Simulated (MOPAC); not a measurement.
**C7H16O2 (2,2-diethoxypropane) at MNDOD**

Wanted: a structure relaxation of C7H16O2 (2,2-diethoxypropane). 

Program for the calculation: MOPAC 23.2.5.

15 further runs of the same task are left out: 1 that didn't finish, 14 set aside as unsound or not needed.

**What was measured.**

CRC Handbook of Chemistry and Physics quotes, for the gas at 298.15 K: heat of formation -121.2 kcal/mol.

The results are compared with them further down.

**1. The structure to begin with**

C7H16O2: 25 atoms, total charge 0, spin state singlet. SMILES: `CCOC(C)(C)OCC`. All atoms were displaced at random from a relaxed shape. The run starts from this shape.

Some bond lengths: C1–C2 1.528 Å, C2–O3 1.426 Å, O3–C4 1.409 Å, C4–C5 1.520 Å, C4–C6 1.548 Å, C4–O7 1.405 Å, O7–C8 1.402 Å, C8–C9 1.514 Å, C1–H10 1.101 Å, C1–H11 1.062 Å, C1–H12 1.078 Å, C2–H13 1.086 Å, C2–H14 1.092 Å, C5–H15 1.092 Å, C5–H16 1.105 Å, C5–H17 1.061 Å. Some angles: C1–C2–O3 112.2°, C2–O3–C4 118.4°, O3–C4–C5 105.3°, O3–C4–C6 112.5°, O3–C4–O7 111.1°, C5–C4–C6 109.8°, C5–C4–O7 113.3°, C6–C4–O7 105.0°, C4–O7–C8 116.3°, O7–C8–C9 108.1°.

**2. A structure relaxation at MNDOD**

Contents of run.mop:

```
MNDOD GRADIENTS PRECISE CYCLES=300 EF DISP GNORM=0.05 THREADS=1 AUX(PRECISION=6)
job C7H16O2

C     -1.699312 +1    -2.125368 +1    -1.339515 +1
C     -0.445586 +1    -1.626135 +1    -0.622371 +1
O     -0.006147 +1    -0.364561 +1    -1.121549 +1
C     -0.224689 +1     0.781790 +1    -0.331593 +1
C      0.399439 +1     1.929711 +1    -1.108315 +1
C     -1.729182 +1     1.061660 +1    -0.098337 +1
O      0.318289 +1     0.620012 +1     0.953803 +1
C      1.706083 +1     0.435158 +1     1.022735 +1
C      2.027797 +1    -0.229868 +1     2.343805 +1
H     -2.562017 +1    -1.474511 +1    -1.131590 +1
H     -1.541840 +1    -2.160254 +1    -2.389480 +1
H     -1.914095 +1    -3.118391 +1    -0.980428 +1
H      0.380656 +1    -2.316631 +1    -0.762385 +1
H     -0.597823 +1    -1.529813 +1     0.455100 +1
H      0.359840 +1     2.835718 +1    -0.500054 +1
H     -0.189842 +1     2.112151 +1    -2.024923 +1
H      1.394900 +1     1.692944 +1    -1.387873 +1
H     -1.844210 +1     2.008097 +1     0.381838 +1
H     -2.265295 +1     1.063570 +1    -1.047968 +1
H     -2.160036 +1     0.306487 +1     0.529759 +1
H      2.207293 +1     1.424893 +1     0.964599 +1
H      2.057433 +1    -0.180659 +1     0.191924 +1
H      1.674171 +1     0.384391 +1     3.182458 +1
H      1.565180 +1    -1.215796 +1     2.410455 +1
H      3.109079 +1    -0.341353 +1     2.451068 +1
```

The run is started by

```console
$ mopac run.mop
```

run.out:

```text
MOPAC v23.2.5
MNDOD CALCULATION RESULTS
[...]
 *  GNORM      - EXIT WHEN GRADIENT NORM DROPS BELOW 0.050
[...]
           Empirical Formula: C7 H16 O2  =    25 atoms
      MOLECULAR POINT GROUP   :   C1
[...]
 CYCLE:     1 TIME:   0.008 TIME LEFT:  2.00D  GRAD.:   141.846 HEAT: -84.83271
[...]
 CYCLE:   229 TIME:   0.008 TIME LEFT:  2.00D  GRAD.:     0.039 HEAT: -103.8232
[...]
     SCF FIELD WAS ACHIEVED
[...]
                              SUM =       -103.82320 KCAL/MOL = FINAL HEAT OF FORMATION
          TOTAL ENERGY            =      -1767.43055 EV
          ELECTRONIC ENERGY       =      -8843.00239 EV
          CORE-CORE REPULSION     =       7075.57184 EV
          COSMO AREA              =        192.96 SQUARE ANGSTROMS
          COSMO VOLUME            =        195.68 CUBIC ANGSTROMS
          GRADIENT NORM           =          0.03908          =       0.00782 PER ATOM
          IONIZATION POTENTIAL    =         11.035323 EV
          HOMO LUMO ENERGIES (EV) =        -11.035  2.948
          NO. OF FILLED LEVELS    =         28
          MOLECULAR WEIGHT        =        132.2022         POINT GROUP:  C2
[...]
                             CARTESIAN COORDINATES
   1    C       -0.898505258    -2.577170354    -1.594779674
   2    C       -1.235678052    -1.421751216    -0.630834376
   3    O       -0.495519798    -0.287852065    -0.993614616
   4    C       -0.361805408     0.877496764    -0.209989250
   5    C        0.262302751     1.956392667    -1.169988938
   6    C       -1.716179263     1.417355902     0.381075605
   7    O        0.437688019     0.567060792     0.910009592
   8    C        1.812023212     0.293963253     0.867695820
   9    C        2.255779025    -0.286203076     2.225764597
  10    H       -1.129666579    -2.321653748    -2.647934393
  11    H        0.169593915    -2.866795795    -1.537799317
  12    H       -1.504910789    -3.465162233    -1.321016205
  13    H       -1.033398851    -1.753666933     0.420453816
[...]
              NET ATOMIC CHARGES AND DIPOLE CONTRIBUTIONS
  ATOM NO.   TYPE          CHARGE      No. of ELECS.   s-Pop       p-Pop
    1          C           0.023255        3.9767     1.22317     2.75357
    2          C           0.182198        3.8178     1.21956     2.59825
    3          O          -0.376370        6.3764     1.81755     4.55882
    4          C           0.278666        3.7213     1.22785     2.49348
    5          C           0.024553        3.9754     1.22888     2.74657
    6          C           0.024555        3.9754     1.22888     2.74657
    7          O          -0.376379        6.3764     1.81754     4.55884
    8          C           0.182202        3.8178     1.21955     2.59824
    9          C           0.023239        3.9768     1.22318     2.75358
   10          H           0.006158        0.9938     0.99384
   11          H           0.004159        0.9958     0.99584
   12          H          -0.006302        1.0063     1.00630
[...]
 DIPOLE           X         Y         Z       TOTAL
 POINT-CHG.    -0.093     0.204    -0.047     0.229
 HYBRID         0.012    -0.027     0.006     0.030
 SUM           -0.080     0.176    -0.041     0.198
[...]
 * JOB ENDED NORMALLY *
[...]
```

Wall time 1.7 s (1 thread of Arm Neoverse V1, shared host).

The path in brief:

```tsv
step	energy from the first frame kept (eV)	largest force (eV/Å)
0	0.0000	2.1008
10	-0.6699	0.8407
20	-0.7296	0.2258
30	-0.7573	0.1651
40	-0.7684	0.1216
50	-0.7823	0.0651
60	-0.7853	0.0402
70	-0.7906	0.0621
80	-0.7930	0.0171
90	-0.7949	0.1306
100	-0.7970	0.0230
110	-0.8013	0.0692
120	-0.8030	0.1201
130	-0.8065	0.0196
140	-0.8088	0.0458
150	-0.8136	0.0427
160	-0.8197	0.0411
170	-0.8224	0.0733
180	-0.8231	0.0157
190	-0.8233	0.0114
200	-0.8233	0.0055
210	-0.8235	0.0038
220	-0.8235	0.0024
228	-0.8235	0.0009
```

After the run. Some bond lengths: C1–C2 1.542 Å, C2–O3 1.402 Å, O3–C4 1.411 Å, C4–C5 1.573 Å, C4–C6 1.573 Å, C4–O7 1.411 Å, O7–C8 1.402 Å, C8–C9 1.542 Å, C1–H10 1.108 Å, C1–H11 1.108 Å, C1–H12 1.110 Å, C2–H13 1.121 Å, C2–H14 1.123 Å, C5–H15 1.109 Å, C5–H16 1.109 Å, C5–H17 1.108 Å. Some angles: C1–C2–O3 109.2°, C2–O3–C4 125.1°, O3–C4–C5 105.4°, O3–C4–C6 114.2°, O3–C4–O7 108.2°, C5–C4–C6 109.6°, C5–C4–O7 114.2°, C6–C4–O7 105.4°, C4–O7–C8 125.1°, O7–C8–C9 109.2°.

**3. Summary of results**

At MNDOD:

```
               quantity            value
total energy at the end     -64.95187 Eh
          dipole moment           0.20 D
            HOMO energy        -11.04 eV
            LUMO energy          2.95 eV
          HOMO–LUMO gap         13.98 eV
      heat of formation  -103.8 kcal/mol
```

What this shows: At the final geometry: Some bond lengths: C1–C2 1.542 Å, C2–O3 1.402 Å, O3–C4 1.411 Å, C4–C5 1.573 Å, C4–C6 1.573 Å, C4–O7 1.411 Å, O7–C8 1.402 Å, C8–C9 1.542 Å, C1–H10 1.108 Å, C1–H11 1.108 Å, C1–H12 1.110 Å, C2–H13 1.121 Å, C2–H14 1.123 Å, C5–H15 1.109 Å, C5–H16 1.109 Å, C5–H17 1.108 Å. Some angles: C1–C2–O3 109.2°, C2–O3–C4 125.1°, O3–C4–C5 105.4°, O3–C4–C6 114.2°, O3–C4–O7 108.2°, C5–C4–C6 109.6°, C5–C4–O7 114.2°, C6–C4–O7 105.4°, C4–O7–C8 125.1°, O7–C8–C9 109.2°. The optimisation took 228 steps and changed the energy by -0.824 eV. The measured heat of formation at 298 K is -121.2 kcal/mol (CRC Handbook of Chemistry and Physics); the method is off by +17.3 kcal/mol.
